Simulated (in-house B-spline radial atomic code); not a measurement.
**Mn¹⁰⁺: ionisation energy by several methods**

Aim: the ionisation energy of Mn¹⁰⁺ by several methods, each as the difference of two self-consistent energies (Mn¹⁰⁺ and the next ion, [Ne] 3s2 3p2).

Program: in-house B-spline radial atomic code version 1. Level of theory: non-relativistic, several functionals, spin-polarised, exact exchange averaged over the configuration; spherical all-electron atom at the radial basis limit. These are calculated values, not measurements, unless marked.

### Step 1. Starting point

| Item | Value |
| --- | --- |
| element | manganese (Z = 25) |
| charge | +10 |
| electrons | 15 |
| configuration | [Ne] 3s2 3p3 |
| nucleus | point |

The outer shells:

[Ne] 3s2 3p3
```
[Ne] core
3s [↑↓]
3p [↑ ][↑ ][↑ ]
```

Where spins are not typed, each open shell is filled with up spins first.

### Step 2. PBE0, a global hybrid

Settings, as recorded:

```ini
Z = 25
electrons = 15.0
configuration = [Ne] 3s2 3p3
hamiltonian = nr
method = pbe0
spin_polarised = True
exact_exchange = averaged over the configuration
```

On the command line:

```bash
python run_scf.py task.json out
```

The settings of every run stand in task.json; they run in order.

The program writes no log. Results of the run, from its result record (rounded, main fields):

```text
{
  "status": "converged",
  "scf [iteration, energy, orbital gradient]": [
    [1, -1103.90681531, 1.36],
    [2, -1111.40946519, 0.251],
    [3, -1111.67003268, 0.1],
    [4, -1111.712685, 0.04],
    [5, -1111.72060862, 0.00816],
    [6, -1111.72093226, 6.14e-05],
    [7, -1111.72093228, 3.39e-06],
    [8, -1111.72093228, 5.28e-08]
  ],
  "energy [hartree]": {"total": -1111.72093228, "kinetic": 1111.15609462, "nuclear": -2497.20358829, "coulomb": 318.555818967, "exact_exchange": -10.9505593343, "xc": -33.2786982403},
  "orbitals [hartree, bohr; first row names the columns]": [
    ["name", "occ", "eps", "<r>", "<r^2>", "<1/r>", "r_max", "density_at_nucleus", "spin_orbit_zeta"],
    ["1s up", 1.0, -245.39457, 0.061561, 0.0050825, 24.518, 0.04054, 4787.6, "-"],
    ["1s down", 1.0, -245.30633, 0.061543, 0.0050794, 24.524, 0.040534, 4789.8, "-"],
    ["2s up", 1.0, -36.847079, 0.28042, 0.092673, 5.2598, 0.23435, 436.78, "-"],
    ["2s down", 1.0, -36.777043, 0.28005, 0.09234, 5.2613, 0.2345, 436.5, "-"],
    ["2p up", 3.0, -32.947231, 0.24621, 0.074295, 5.2007, 0.1888, "-", 0.25109],
    ["2p down", 3.0, -32.834042, 0.24638, 0.07434, 5.1944, 0.18922, "-", 0.25017],
    ["3s up", 1.0, -11.279701, 0.75822, 0.65311, 1.8767, 0.69588, 81.373, "-"],
    ["3s down", 1.0, -10.848596, 0.76362, 0.66327, 1.8615, 0.6967, 79.872, "-"],
    ["3p up", 3.0, -10.043429, 0.76011, 0.66464, 1.8007, 0.68925, "-", 0.043613]
  ],
  "sum_r [bohr^k]": {"-1": 99.88814, "1": 5.963499, "2": 3.951368},
  "density_at_nucleus [bohr^-3]": 10611.91,
  "spin_density_at_nucleus [bohr^-3]": -0.388079,
  "mass_velocity [hartree]": -29.57613,
  "darwin [hartree]": 22.19136,
  "radius_at_0.001 [bohr]": 1.845,
  "radius_enclosing_fraction [bohr]": {"0.5": 0.2808, "0.9": 0.8855, "0.99": 1.342},
  "slater [hartree]": {
    "F0(3s up,3s up)": 1.1842,
    "F0(3s up,3s down)": 1.1801,
    "F0(3s up,3p up)": 1.1827,
    "G1(3s up,3p up)": 0.78655,
    "F0(3s down,3s down)": 1.176,
    "F0(3s down,3p up)": 1.1786,
    "F0(3p up,3p up)": 1.1829,
    "F2(3p up,3p up)": 0.60408
  },
  "ionisation_energy [hartree]": 10.4330331
}
```

Run time: 0.46 s. Hardware: 1 thread, shared host.

The run also solves the next ion with the same method; the record keeps the difference, ionisation_energy. radius_at_0.001 is where the density falls to 0.001 electrons per bohr³.

Radial density 4πr²n(r) and radial functions P(r) = rR(r):

```tsv
r (bohr)	4πr²n	3s down	3p up
0.00378	1.577	0.1088	0.0029
0.00534	2.911	0.1477	0.0056
0.00755	5.211	0.1971	0.0109
0.0107	8.944	0.2569	0.0210
0.0151	14.31	0.3215	0.0395
0.0213	20.94	0.3800	0.0728
0.0300	27.10	0.4098	0.1297
0.0424	29.91	0.3750	0.2223
0.0599	27.46	0.2314	0.3573
0.0846	23.23	-0.0458	0.5240
0.120	24.80	-0.4160	0.6718
0.169	31.55	-0.6950	0.6833
0.238	30.20	-0.6232	0.4198
0.337	16.65	-0.0269	-0.1822
0.476	8.292	0.8309	-0.9001
0.672	8.719	1.3023	-1.2722
0.949	5.068	1.0155	-0.9997
1.34	0.8724	0.4111	-0.4265
1.89	0.03187	0.0743	-0.0850
2.67	0.0001375	0.0044	-0.0059
```

On the record's full grid the radial density has clear maxima near r = 0.042, 0.20, 0.67 bohr.

### Step 3. B3LYP, a global hybrid

Settings: those of step 2 with these lines changed.

```diff
@@ -4,3 +4,3 @@
 hamiltonian = nr
-method = pbe0
+method = b3lyp
 spin_polarised = True
```

Main fields:

```text
{
  "status": "converged",
  "iterations": 8,
  "energy [hartree]": {"total": -1111.91663169, "kinetic": 1111.19446894, "nuclear": -2497.27336802, "coulomb": 318.585874482, "exact_exchange": -8.75978487814, "xc": -35.6638222144},
  "orbitals [hartree, bohr; first row names the columns]": [
    ["name", "occ", "eps", "<r>"],
    ["1s up", 1.0, -245.10886, 0.061569],
    ["1s down", 1.0, -245.02279, 0.061553],
    ["2s up", 1.0, -36.733718, 0.28065],
    ["2s down", 1.0, -36.6652, 0.28031],
    ["2p up", 3.0, -32.867606, 0.24629],
    ["2p down", 3.0, -32.760255, 0.24642],
    ["3s up", 1.0, -11.227883, 0.7583],
    ["3s down", 1.0, -10.839937, 0.76383],
    ["3p up", 3.0, -10.01227, 0.75966]
  ],
  "sum_r [bohr^k]": {"-1": 99.89093, "1": 5.96331, "2": 3.952155},
  "ionisation_energy [hartree]": 10.4317646
}
```

Run time: 0.24 s. Hardware: 1 thread, shared host.

### Step 4. CAM-B3LYP, a range-separated hybrid

Settings: those of step 3 with these lines changed.

```diff
@@ -4,3 +4,3 @@
 hamiltonian = nr
-method = b3lyp
+method = camb3lyp
 spin_polarised = True
```

Main fields:

```text
{
  "status": "converged",
  "iterations": 8,
  "energy [hartree]": {"total": -1111.96827474, "kinetic": 1111.38473933, "nuclear": -2497.47110841, "coulomb": 318.595574814, "exact_exchange": -9.59205930897, "xc": -34.8854211678},
  "orbitals [hartree, bohr; first row names the columns]": [
    ["name", "occ", "eps", "<r>"],
    ["1s up", 1.0, -245.17169, 0.061562],
    ["1s down", 1.0, -245.08656, 0.061546],
    ["2s up", 1.0, -36.798051, 0.28065],
    ["2s down", 1.0, -36.729026, 0.2803],
    ["2p up", 3.0, -32.933306, 0.24629],
    ["2p down", 3.0, -32.826304, 0.24641],
    ["3s up", 1.0, -11.302931, 0.75844],
    ["3s down", 1.0, -10.912927, 0.76388],
    ["3p up", 3.0, -10.085782, 0.75971]
  ],
  "sum_r [bohr^k]": {"-1": 99.89884, "1": 5.963599, "2": 3.953078},
  "ionisation_energy [hartree]": 10.4289573
}
```

It took 0.39 s on 1 thread, shared host.

### Step 5. B97-1, a global hybrid

Settings: those of step 4 with these lines changed.

```diff
@@ -4,3 +4,3 @@
 hamiltonian = nr
-method = camb3lyp
+method = b97_1
 spin_polarised = True
```

Main fields:

```text
{
  "status": "converged",
  "iterations": 8,
  "energy [hartree]": {"total": -1111.85772421, "kinetic": 1111.1867556, "nuclear": -2497.2640411, "coulomb": 318.587846915, "exact_exchange": -9.19881425689, "xc": -35.1694713655},
  "orbitals [hartree, bohr; first row names the columns]": [
    ["name", "occ", "eps", "<r>"],
    ["1s up", 1.0, -245.13095, 0.061564],
    ["1s down", 1.0, -245.04813, 0.061546],
    ["2s up", 1.0, -36.759604, 0.28053],
    ["2s down", 1.0, -36.696609, 0.2801],
    ["2p up", 3.0, -32.87913, 0.24627],
    ["2p down", 3.0, -32.772479, 0.24637],
    ["3s up", 1.0, -11.237583, 0.75764],
    ["3s down", 1.0, -10.832855, 0.76577],
    ["3p up", 3.0, -10.014574, 0.75912]
  ],
  "sum_r [bohr^k]": {"-1": 99.89056, "1": 5.962437, "2": 3.949716},
  "ionisation_energy [hartree]": 10.4286885
}
```

Wall time 0.22 s (1 thread, shared host).

### Step 6. M06-2X, a global hybrid

Settings: those of step 5 with these lines changed.

```diff
@@ -4,3 +4,3 @@
 hamiltonian = nr
-method = b97_1
+method = m062x
 spin_polarised = True
```

Main fields:

```text
{
  "status": "converged",
  "iterations": 8,
  "energy [hartree]": {"total": -1111.96825307, "kinetic": 1111.32684668, "nuclear": -2497.51371037, "coulomb": 318.712088588, "exact_exchange": -23.6577492155, "xc": -20.8357287593},
  "orbitals [hartree, bohr; first row names the columns]": [
    ["name", "occ", "eps", "<r>"],
    ["1s up", 1.0, -246.86793, 0.06163],
    ["1s down", 1.0, -246.73946, 0.061596],
    ["2s up", 1.0, -37.269188, 0.28031],
    ["2s down", 1.0, -37.214299, 0.27988],
    ["2p up", 3.0, -33.407158, 0.24536],
    ["2p down", 3.0, -33.277519, 0.24586],
    ["3s up", 1.0, -11.433559, 0.75892],
    ["3s down", 1.0, -10.96051, 0.76873],
    ["3p up", 3.0, -10.166683, 0.75933]
  ],
  "sum_r [bohr^k]": {"-1": 99.90055, "1": 5.962742, "2": 3.952675},
  "ionisation_energy [hartree]": 10.4072356
}
```

It took 0.32 s on 1 thread, shared host.

Meta-GGA runs start from a PBE run whose iterations are not counted.

### Step 7. Results

| method | rung | total energy (hartree) | ΔSCF (eV) | −ε highest (eV) | ΔSCF less tabulated (eV) |
| --- | --- | --- | --- | --- | --- |
| PBE0 | global hybrid | -1111.7209 | 283.90 | 273.30 (3p up) | -2.20 |
| B3LYP | global hybrid | -1111.9166 | 283.86 | 272.45 (3p up) | -2.24 |
| B97-1 | global hybrid | -1111.8577 | 283.78 | 272.51 (3p up) | -2.32 |
| M06-2X | global hybrid | -1111.9683 | 283.20 | 276.65 (3p up) | -2.90 |
| CAM-B3LYP | range-separated hybrid | -1111.9683 | 283.79 | 274.45 (3p up) | -2.31 |

What this shows: Tables give 286.1 ± 0.5 eV (semi-empirical; NIST Atomic Spectra Database) for the ionisation energy. PBE0 misses by -2.20 eV, the least, and M06-2X by -2.90 eV (1.0 %), the most. All methods miss on the same side by much the same amount, which points to something that they share. These runs lack relativity altogether, which can outweigh the gaps between the methods, so the nearest may be so by luck. Open shells are averaged (over orientations, and over spins where the run is restricted), while tables refer to the lowest levels.

What each method cost (CPU seconds, one thread, shared host; runs marked * also made radial tables):

| method | CPU time | miss (eV) |
| --- | --- | --- |
| B97-1 | 0.22 s | -2.32 |
| B3LYP* | 0.24 s | -2.24 |
| M06-2X | 0.32 s | -2.90 |
| CAM-B3LYP* | 0.39 s | -2.31 |
| PBE0* | 0.46 s | -2.20 |
